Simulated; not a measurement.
# AlGaAs2: alloying with B, part 2 of 4

Aim: let B take some of the Ga sites of AlGaAs2 in small ordered cells, and find the energy of mixing, the volume and the gap against composition.

DFT PBE, scalar-relativistic, plane waves, PAW.

## (4) Relaxing cell and atoms (AlBAs2, the other end member)

Input file input.yaml:

```yaml
crystal:
  lattice:
    - [1.8590602106, 1.0733289131, 6.2335203673]
    - [-1.8590602106, 1.0733289131, 6.2335203673]
    - [0.0, -2.1466578261, 6.2335203673]
  atoms:
    - { symbol: Al, position: [1.0007687031, 1.0007687031, 1.0007687031] }
    - { symbol: B, position: [0.5020893265, 0.5020893265, 0.5020893265] }
    - { symbol: As, position: [0.1336622042, 0.1336622042, 0.1336622042] }
    - { symbol: As, position: [0.6134807662, 0.6134807662, 0.6134807662] }
basis:
  ecutwfc: 420
kpoints:
  mp_grid: { grid: [12, 12, 12] }
hamiltonian:
  xc: pbe
scf:
  occupations: { method: gaussian, width: 0.02 }
output:
  forces: true
  stress: true
  eigenvalues: true
relax:
  adjacent_minimum: "off"
  f_tol: 0.01
  max_steps: 60
  cell: { stress_tol: 0.1 }
```

Run with:

```sh
$ dft run input.yaml --threads 2 --pin off --max-ram 5120MiB --backend cpu --events-out ev --progress --plain --runs-dir out
```

Output:

```text
Warning: RAYON_NUM_THREADS=2 ignored (pool sized by the plan → 2); use --threads N
basis.fft_grid_basis auto: the FFT boxes are laid along the combinations [[1, 0, -1], [0, 1, -1], [0, 0, 1]] of the cell's own vectors, 3.718, 3.718 and 6.593 Å long. The dense box has 25×25×45 points. Along the cell's own vectors, as sized, it would have 45×45×45, 3.24 times as many. Of the 6 symmetry operations that the crystal satisfies within crystal.symmetry.tolerance (time reversal apart; of a slab, those that keep its plane) the dense box along the cell's own vectors carries 6, and the one as laid loses 4 of those. basis.fft_grid_basis: typed keeps the cell's own vectors: state it where this run's energies or levels are differenced outside the engine with another run's, or held beside a run that keeps those vectors.
Engine: dft, x86_64-unknown-linux-gnu
Pseudopotentials: kind: paw
Pseudopotential: Al, paw, valence charge 3, recommended cutoff 420 eV (normal), Al.paw
Pseudopotential: B, paw, valence charge 3, recommended cutoff 420 eV (normal), B.paw
Pseudopotential: As, paw, valence charge 15, recommended cutoff 420 eV (normal), As.paw
Functional definition: PBE
  parameter kappa = 0.804
  parameter beta = 0.06672455060314922
  exchange = pbe_x(kappa = kappa, mu = beta*pi^2/3)
  correlation = pbe_c(beta = beta)
Crystal: 4 atoms, lattice volume = 74.630 Å³
Basis set: ecut = 420 eV, 1461 PW (Γ), FFT grids on a1−a3, a2−a3, a3, exchange–correlation on 50×50×90 points (8 copies of the dense FFT grid, shifted against one another)
Bands: 22, of which v1, the nominal top of the filled ones, is band 18 counted from 1 (17 counted from 0)
Symmetry: 6 space group operations
Space group: R3m (ITA 160), of the structure as read, at distance tolerance 4.2e-5 Å
k-points: 189 of 1728 (time reversal used)
Non-local potential: Al, projectors of the file, l = 0: 2, l = 1: 2, l = 2: 1
Non-local potential: B, projectors of the file, l = 0: 2, l = 1: 2, l = 2: 1
Non-local potential: As, projectors of the file, l = 0: 2, l = 1: 2, l = 2: 3, l = 3: 1
PAW form: soft (Blöchl's): semilocal exchange-correlation on the pseudo side does not see the compensation charge
PAW one-centre angular grid: Al, 110 points (default); XC on 64 Gauss nodes
PAW one-centre angular grid: B, 110 points (default); XC on 64 Gauss nodes
PAW one-centre angular grid: As, 590 points (default); XC on 64 Gauss nodes
Initial density: superposition of atomic densities (neutral atoms: chi_scale 0, normalization atom), corrected by the library's trained network
Initial wavefunctions: pseudopotential atomic-orbital guess
Functional: x = pbe(κ = 0.804, μ = 0.2195149727645171), c = pbe(β = 0.06672455060314922)
SCF iter   1: F=—  HF=-10405.741032 eV  |F-HF|=—  |Δ(HF+E_count)|=         —  Δρ=1.55e-3  dr2=2.52e-3  ethr=1.77e-3  ⟨swp⟩=6.2  Hψ=20459  notcnv=0
preconditioner: auto → Resta (q_TF=auto, 2.416 Å⁻¹)  ε∞=4.8  [insulator: Δε(μ)=0.469 eV  Ē_g=8.851 eV  σ=0.020 eV  W_gap=1.00  n_scr=22 (ndim 8)  ℏωp=17.2 eV  f_vac=0.006  D(μ)=0.00/eV (n_scr^D=0)  ε∞_Penn≈4.8]
SCF iter   2: F=—  HF=-10405.740603 eV  |F-HF|=—  |Δ(HF+E_count)|=   4.29e-4  Δρ=8.42e-4  dr2=6.82e-4  ethr=7.00e-6  ⟨swp⟩=2.2  Hψ=7104  notcnv=0
SCF iter   3: F=—  HF=-10405.740823 eV  |F-HF|=—  |Δ(HF+E_count)|=   2.20e-4  Δρ=2.87e-4  dr2=1.05e-4  ethr=1.90e-6  ⟨swp⟩=2.0  Hψ=7809  notcnv=0
SCF iter   4: F=—  HF=-10405.740810 eV  |F-HF|=—  |Δ(HF+E_count)|=   1.30e-5  Δρ=1.24e-4  dr2=2.35e-5  ethr=2.91e-7  ⟨swp⟩=2.0  Hψ=7460  notcnv=0
SCF iter   5: F=—  HF=-10405.740835 eV  |F-HF|=—  |Δ(HF+E_count)|=   2.46e-5  Δρ=4.26e-5  dr2=1.78e-6  ethr=6.54e-8  ⟨swp⟩=2.0  Hψ=5569  notcnv=0
SCF iter   6: F=-10405.740837 eV  HF=-10405.740837 eV  |F-HF|=2.91e-9  |Δ(HF+E_count)|=   1.85e-6  Δρ=7.50e-6  dr2=4.57e-8  ethr=2.78e-10  ⟨swp⟩=3.0  Hψ=17174  notcnv=0
SCF 1 converged in 6 iterations: F = -10405.740837 eV  dr2 = 4.57e-8
relax step   1: F+E_penalty+E_count = -10405.74083659 eV  Δ(F+E_penalty+E_count) = +0.000e0 eV  max|allowed force component| = 2.269e-2 eV/Å  Δτ_max = 0.0000 Å  P = -0.002 GPa  Ω = 74.630 Å³  (6 SCF iters, dr2 threshold 1.00e-7 eV, accepted)
[... 10 lines left out ...]
relax step   2: F+E_penalty+E_count = -10405.74081203 eV  Δ(F+E_penalty+E_count) = +2.457e-5 eV  max|allowed force component| = 4.842e-2 eV/Å  Δτ_max = 0.0033 Å  P = -0.012 GPa  Ω = 74.606 Å³  energy of the carried Pulay correction = +7.768e-6 eV  (4 SCF iters, dr2 threshold 6.19e-8 eV, rejected (line search))
[... 19 lines left out ...]
relax step   4: F+E_penalty+E_count = -10405.74093687 eV  Δ(F+E_penalty+E_count) = +9.125e-6 eV  max|allowed force component| = 5.919e-3 eV/Å  Δτ_max = 0.0000 Å  P = -0.003 GPa  Ω = 74.606 Å³  stress off target by 1.95e-2 GPa  SCF on the basis re-selected at this cell (its energy is not comparable with the rows above)  (3 SCF iters)
[... 1 line left out ...]
SCF converged after 3 iterations
Free energy (F): -10405.740937 eV
Harris-Foulkes:  -10405.740937 eV  (|F-HF|=7.98e-9)
Internal energy: -10405.740937 eV  (E = F + TS)
E sigma→0 (E₀):  -10405.740937 eV
Fermi energy:    8.603801 eV
--- Per-component energies (eV) ---
  E_band       = -503.267730
  E_kinetic    = 274.003450
  E_local      = -4001.688146  (includes V_loc(G=0)·N_el)
  E_nonlocal   = -1317.556306
  E_hartree    = 2155.410480
  E_xc         = -228.849268
  E_vxc        = -223.839116  (∫ρ·V_xc dr)
  E_paw        = -4218.066149  (= ΣΔE_a)
  E_vpaw       = 454.991337  (= ΣTr[D̂ρ^β])
  E_aug_tail   = 0.000012  (compensation charges beyond the density's cutoff)
  E_ewald      = -3068.995010
  E_smearing   = -0.000000  (= −TS)
  E_closure    = -0.000000  (closes the sum)
  Σ components = -10405.740937   (vs F -10405.740937, Δ=0.00e0)
--- Forces (eV/Å), atoms counted from 1 ---
  atom   1  Al     0.00000000     0.00000000     0.00218161
  atom   2  B      0.00000000    -0.00000000    -0.00591847
  atom   3  As     0.00000000     0.00000000     0.00385335
  atom   4  As     0.00000000    -0.00000000    -0.00011586
  max |Σ_I F_I| component: 6.32e-7 eV/Å
--- Stress (GPa, compression-positive) ---
       -0.014594       0.000000       0.000000
        0.000000      -0.014594       0.000000
        0.000000       0.000000       0.019507
  P = ⅓ Tr σ = -0.0032 GPa (-0.032 kbar)
--- Band table (eV; the first three rows and the last of 189) ---
  k-point 0: bands = ["-27.6185", "-27.6185", "-27.5987", "-27.5964", "-27.5964", "-26.7239", "-26.7049", "-26.7049", "-26.6734", "-26.6734", "-5.3530", "-3.2825", "0.8919", "6.4370", "6.4370", "7.6138", "8.3714", "8.3714", "8.8356", "10.6216", "11.2207", "11.2207"]
  k-point 1: bands = ["-27.6184", "-27.6182", "-27.5986", "-27.5965", "-27.5964", "-26.7237", "-26.7050", "-26.7049", "-26.6734", "-26.6732", "-5.2742", "-3.2274", "0.9615", "5.7714", "6.3018", "7.4559", "7.6761", "8.1750", "9.4364", "10.7309", "11.2519", "11.5042"]
  k-point 2: bands = ["-27.6184", "-27.6175", "-27.5982", "-27.5967", "-27.5965", "-26.7234", "-26.7053", "-26.7049", "-26.6734", "-26.6725", "-5.0413", "-3.0726", "1.1506", "4.6206", "5.9783", "6.2969", "7.1758", "7.7447", "10.0012", "10.8193", "11.7309", "12.1805"]
  k-point 188: bands = ["-27.6185", "-27.6185", "-27.5987", "-27.5964", "-27.5964", "-26.7239", "-26.7049", "-26.7049", "-26.6734", "-26.6734", "-4.9972", "-4.0612", "3.0050", "4.2184", "6.5171", "6.5171", "8.0717", "8.0717", "9.1119", "11.3963", "11.6910", "11.6910"]
--- Relaxed structure (3 steps of the walk, 2 accepted, 1 SCFs on fresh bases) ---
  F+E_penalty+E_count = -10405.74093687 eV   max|allowed force component| = 5.919e-3 eV/Å   (the final SCF, on the basis selected at the relaxed cell)
  cell:  # Å, volume = 74.6056 Å³
    - [1.8578408590755051, 1.0726249201154112, 6.239701435229749]
    - [-1.8578408590755051, 1.0726249201154112, 6.239701435229749]
    - [-8.694555083556768e-36, -2.1452498401807736, 6.239701435238353]
  atoms:
    - { symbol: Al, position: [1.000857273676023, 1.000857273676023, 1.000857273676023] }
    - { symbol: B, position: [0.5021145029107607, 0.5021145029107607, 0.5021145029107607] }
    - { symbol: As, position: [0.13360970721747817, 0.13360970721747817, 0.13360970721747817] }
    - { symbol: As, position: [0.6134195161957388, 0.6134195161957388, 0.6134195161957385] }
```

Wall time 96 s (2 threads of Intel Xeon Platinum 8259CL at 2.50GHz (Skylake/Cascade Lake), shared host); peak memory 0.68 GiB.

Relaxation path:

| step | energy from step 1 (eV/cell) | largest force component (eV/Å) | pressure (GPa) | volume (Å³) |
| --- | --- | --- | --- | --- |
| 1 | 0.0000 | 0.0227 | 0.00 | 74.63 |
| 2 | 0.0000 | 0.0484 | -0.01 | 74.61 |
| 3 | -0.0001 | 0.0059 | 0.00 | 74.61 |
| 4 | -0.0001 | 0.0059 | 0.00 | 74.61 |

Step 1 is the start. Step 4 repeats the geometry before it on a plane-wave basis chosen anew for that cell, so its energy need not be comparable with the rows above. Step 2 was tried and not accepted.

Lengths and angles in the start's conventional setting:

|  | before | after | change |
| --- | --- | --- | --- |
| a (Å) | 3.718 | 3.716 | -0.1 % |
| b (Å) | 3.718 | 3.716 | -0.1 % |
| c (Å) | 18.701 | 18.719 | +0.1 % |
| volume (Å³/atom) | 18.66 | 18.65 | 0.0 % |
| shortest distance (Å) | 2.083 | 2.084 | 0.0 % |
| space group (0.01 Å) | R3m | R3m | same |

Forces and stress were held to the start's 6 operations: a distortion of lower symmetry was not tested.

## (5) Changing settings: mp_grid.grid [8, 8, 8], pseudopotentials.kind nc, ecutwfc left out

Changes to input.yaml since step 4:

```diff
@@ -10,8 +10,7 @@
     - { symbol: As, position: [0.6134807662, 0.6134807662, 0.6134807662] }
-basis:
-  ecutwfc: 420
 kpoints:
-  mp_grid: { grid: [12, 12, 12] }
+  mp_grid: { grid: [8, 8, 8] }
 hamiltonian:
   xc: pbe
+  pseudopotentials: { kind: nc }
 scf:
@@ -20,4 +19,4 @@
   forces: true
+  eigenvalues: true
   stress: true
-  eigenvalues: true
 relax:
```

Run with:

```sh
$ dft run input.yaml --threads 2 --pin off --max-ram 5120MiB --backend cpu --events-out ev --progress --plain --runs-dir out
```

Output, cut to the lines that bear on the results:

```text
Warning: RAYON_NUM_THREADS=2 ignored (pool sized by the plan → 2); use --threads N
[...]
Pseudopotentials: kind: nc
Pseudopotential: Al, nc, valence charge 3, recommended cutoff 544.227725 eV (normal), Al.nc.paw
Pseudopotential: B, nc, valence charge 3, recommended cutoff 1116 eV (normal), B.nc.paw
Pseudopotential: As, nc, valence charge 15, recommended cutoff 1142.878222 eV (normal), As.nc.paw
[... 1 set-up line as earlier in the session ...]
[...]
Crystal: 4 atoms, lattice volume = 74.630 Å³
[...]
    - [1.858139021614356, 1.0727970643374722, 6.237130536888956]
    - [-1.858139021614356, 1.0727970643374722, 6.237130536888956]
    - [3.0914722942212583e-34, -2.1455941286249165, 6.237130536897562]
  atoms:
    - { symbol: Al, position: [1.0008467227152709, 1.0008467227152709, 1.000846722715271] }
    - { symbol: B, position: [0.5020908438767705, 0.5020908438767705, 0.5020908438767706] }
    - { symbol: As, position: [0.13359777675444948, 0.13359777675444948, 0.13359777675444948] }
    - { symbol: As, position: [0.6134656566535097, 0.6134656566535097, 0.6134656566535096] }
```

Run time: 96 s. Hardware: 2 threads of Intel Xeon Platinum 8259CL at 2.50GHz (Skylake/Cascade Lake), shared host; peak memory 0.69 GiB.

```tsv
run	ending	energy change	pressure (GPa)	gap (eV)	force (eV/Å)	cycles	time
step 4	converged	-	0.0	0.46	0.01	-	96 s
variant	converged	not comparable	0.0	0.47	0.01	-	96 s
```

After a change of potentials the difference of the totals has no physical meaning.

## (6) A common cell for all compositions

The supercell (1 -1 1; 1 1 -1; -1 1 1, in the relaxed cell's vectors) has 16 atoms and 4 Ga sites. Mesh and smearing are the same for all, so that energies can be compared.

## (7) End member AlGaAs2 in the supercell

Input file input.yaml:

```yaml
crystal:
  lattice:
    - [4.0571817204, -2.3424149585, 6.6239081359]
    - [0.0, 4.6848299169, 6.6239081359]
    - [-4.0571817204, -2.3424149585, 6.6239081359]
  atoms:
    - { symbol: Al, position: [0.9997345872, 0.9997345872, 0.9997345872] }
    - { symbol: Al, position: [0.4997345872, 0.9997345872, 0.4997345872] }
    - { symbol: Al, position: [0.9997345872, 0.4997345872, 0.4997345872] }
    - { symbol: Al, position: [0.4997345872, 0.4997345872, 0.9997345872] }
    - { symbol: Ga, position: [0.5001661656, 0.5001661656, 0.5001661656] }
    - { symbol: Ga, position: [0.0001661656, 0.5001661656, 0.0001661656] }
    - { symbol: Ga, position: [0.5001661656, 0.0001661656, 0.0001661656] }
    - { symbol: Ga, position: [0.0001661656, 0.0001661656, 0.5001661656] }
    - { symbol: As, position: [0.1246386291, 0.1246386291, 0.1246386291] }
    - { symbol: As, position: [0.6246386291, 0.1246386291, 0.6246386291] }
    - { symbol: As, position: [0.1246386291, 0.6246386291, 0.6246386291] }
    - { symbol: As, position: [0.6246386291, 0.6246386291, 0.1246386291] }
    - { symbol: As, position: [0.6254616181, 0.6254616181, 0.6254616181] }
    - { symbol: As, position: [0.1254616181, 0.6254616181, 0.1254616181] }
    - { symbol: As, position: [0.6254616181, 0.1254616181, 0.1254616181] }
    - { symbol: As, position: [0.1254616181, 0.1254616181, 0.6254616181] }
basis:
  ecutwfc: 420
kpoints:
  mp_grid: { grid: [6, 6, 6] }
hamiltonian:
  xc: pbe
scf:
  occupations: { method: gaussian, width: 0.01 }
output:
  forces: true
  stress: true
  eigenvalues: true
relax:
  adjacent_minimum: "off"
  f_tol: 0.015
  max_steps: 60
  cell: { stress_tol: 0.15 }
```

Run with:

```sh
$ dft run input.yaml --threads 2 --pin off --max-ram 5120MiB --backend cpu --events-out ev --progress --plain --runs-dir out
```

Output, cut to the lines that bear on the results:

```text
Warning: RAYON_NUM_THREADS=2 ignored (pool sized by the plan → 2); use --threads N
[...]
[... 2 set-up lines as earlier in the session ...]
Pseudopotential: Ga, paw, valence charge 13, recommended cutoff 420 eV (normal), Ga.paw
[... 2 set-up lines as earlier in the session ...]
[...]
Crystal: 16 atoms, lattice volume = 377.706 Å³
[...]
    - { symbol: As, position: [0.12463862910000006, 0.6246386291, 0.6246386291] }
    - { symbol: As, position: [0.6246386290999999, 0.6246386290999999, 0.12463862909999995] }
    - { symbol: As, position: [0.6254616181, 0.6254616181, 0.6254616181] }
    - { symbol: As, position: [0.12546161810000003, 0.6254616180999999, 0.12546161810000003] }
    - { symbol: As, position: [0.6254616180999999, 0.1254616181, 0.1254616181] }
    - { symbol: As, position: [0.1254616181, 0.1254616181, 0.6254616180999999] }
```

It took 3.1 min on 2 threads of Intel Xeon Platinum 8259CL at 2.50GHz (Skylake/Cascade Lake), shared host; peak memory 1.5 GiB.

Step by step:

| step | energy from step 1 (eV/cell) | largest force component (eV/Å) | pressure (GPa) | volume (Å³) |
| --- | --- | --- | --- | --- |
| 1 | 0.0000 | 0.0018 | 0.00 | 377.71 |
| 2 | 0.0000 | 0.0018 | 0.00 | 377.71 |

Step 1 is the start. Step 2 repeats the geometry before it on a plane-wave basis chosen anew for that cell, so its energy need not be comparable with the rows above.

|  | before | after | change |
| --- | --- | --- | --- |
| a (Å) | 8.113 | 8.113 | 0.0 % |
| b (Å) | 8.113 | 8.113 | 0.0 % |
| c (Å) | 8.113 | 8.113 | 0.0 % |
| volume (Å³/atom) | 23.61 | 23.61 | 0.0 % |
| shortest distance (Å) | 2.480 | 2.480 | 0.0 % |
| space group (0.01 Å) | R3m | R3m | same |

The run keeps the 24 symmetry operations of the start, so it could not have lowered the symmetry.

## (8) End member AlBAs2 in the supercell

Input file input.yaml:

```yaml
crystal:
  lattice:
    - [3.7156817182, -2.1452498402, 6.2397014352]
    - [0.0, 4.2904996804, 6.2397014352]
    - [-3.7156817182, -2.1452498402, 6.2397014352]
  atoms:
    - { symbol: Al, position: [1.0008572737, 1.0008572737, 1.0008572737] }
    - { symbol: Al, position: [0.5008572737, 1.0008572737, 0.5008572737] }
    - { symbol: Al, position: [1.0008572737, 0.5008572737, 0.5008572737] }
    - { symbol: Al, position: [0.5008572737, 0.5008572737, 1.0008572737] }
    - { symbol: B, position: [0.5021145029, 0.5021145029, 0.5021145029] }
    - { symbol: B, position: [0.0021145029, 0.5021145029, 0.0021145029] }
    - { symbol: B, position: [0.5021145029, 0.0021145029, 0.0021145029] }
    - { symbol: B, position: [0.0021145029, 0.0021145029, 0.5021145029] }
    - { symbol: As, position: [0.1336097072, 0.1336097072, 0.1336097072] }
    - { symbol: As, position: [0.6336097072, 0.1336097072, 0.6336097072] }
    - { symbol: As, position: [0.1336097072, 0.6336097072, 0.6336097072] }
    - { symbol: As, position: [0.6336097072, 0.6336097072, 0.1336097072] }
    - { symbol: As, position: [0.6134195162, 0.6134195162, 0.6134195162] }
    - { symbol: As, position: [0.1134195162, 0.6134195162, 0.1134195162] }
    - { symbol: As, position: [0.6134195162, 0.1134195162, 0.1134195162] }
    - { symbol: As, position: [0.1134195162, 0.1134195162, 0.6134195162] }
basis:
  ecutwfc: 420
kpoints:
  mp_grid: { grid: [6, 6, 6] }
hamiltonian:
  xc: pbe
scf:
  occupations: { method: gaussian, width: 0.01 }
output:
  forces: true
  stress: true
  eigenvalues: true
relax:
  adjacent_minimum: "off"
  f_tol: 0.015
  max_steps: 60
  cell: { stress_tol: 0.15 }
```

Run with:

```sh
$ dft run input.yaml --threads 2 --pin off --max-ram 5120MiB --backend cpu --events-out ev --progress --plain --runs-dir out
```

Output, cut to the lines that bear on the results:

```text
Warning: RAYON_NUM_THREADS=2 ignored (pool sized by the plan → 2); use --threads N
[...]
[... 5 set-up lines as earlier in the session ...]
[...]
Crystal: 16 atoms, lattice volume = 298.422 Å³
[...]
    - { symbol: As, position: [0.6336097072, 0.13360970719999998, 0.6336097072] }
    - { symbol: As, position: [0.13360970719999998, 0.6336097072, 0.6336097072] }
    - { symbol: As, position: [0.6336097072, 0.6336097072, 0.13360970719999998] }
    - { symbol: As, position: [0.6134195162, 0.6134195162, 0.6134195162] }
    - { symbol: As, position: [0.11341951620000001, 0.6134195162, 0.11341951620000001] }
    - { symbol: As, position: [0.6134195162, 0.11341951620000001, 0.11341951620000004] }
    - { symbol: As, position: [0.11341951620000004, 0.11341951620000001, 0.6134195162] }
```

Run time: 1.7 min. Hardware: 2 threads of Intel Xeon Platinum 8259CL at 2.50GHz (Skylake/Cascade Lake), shared host; peak memory 1.1 GiB.

The steps of the relaxation:

```
step  energy from step 1 (eV/cell)  largest force component (eV/Å)  pressure (GPa)  volume (Å³)
   1                        0.0000                          0.0057            0.00       298.42
   2                        0.0000                          0.0056            0.00       298.42
```

Step 1 is the start. Step 2 repeats the geometry before it on a plane-wave basis chosen anew for that cell, so its energy need not be comparable with the rows above.

|  | before | after | change |
| --- | --- | --- | --- |
| a (Å) | 7.572 | 7.572 | 0.0 % |
| b (Å) | 7.572 | 7.572 | 0.0 % |
| c (Å) | 7.572 | 7.572 | 0.0 % |
| volume (Å³/atom) | 18.65 | 18.65 | 0.0 % |
| shortest distance (Å) | 2.084 | 2.084 | 0.0 % |
| space group (0.01 Å) | R3m | R3m | same |

The run keeps the 24 symmetry operations of the start, so it could not have lowered the symmetry.

(Continued in part 3 of 4.)
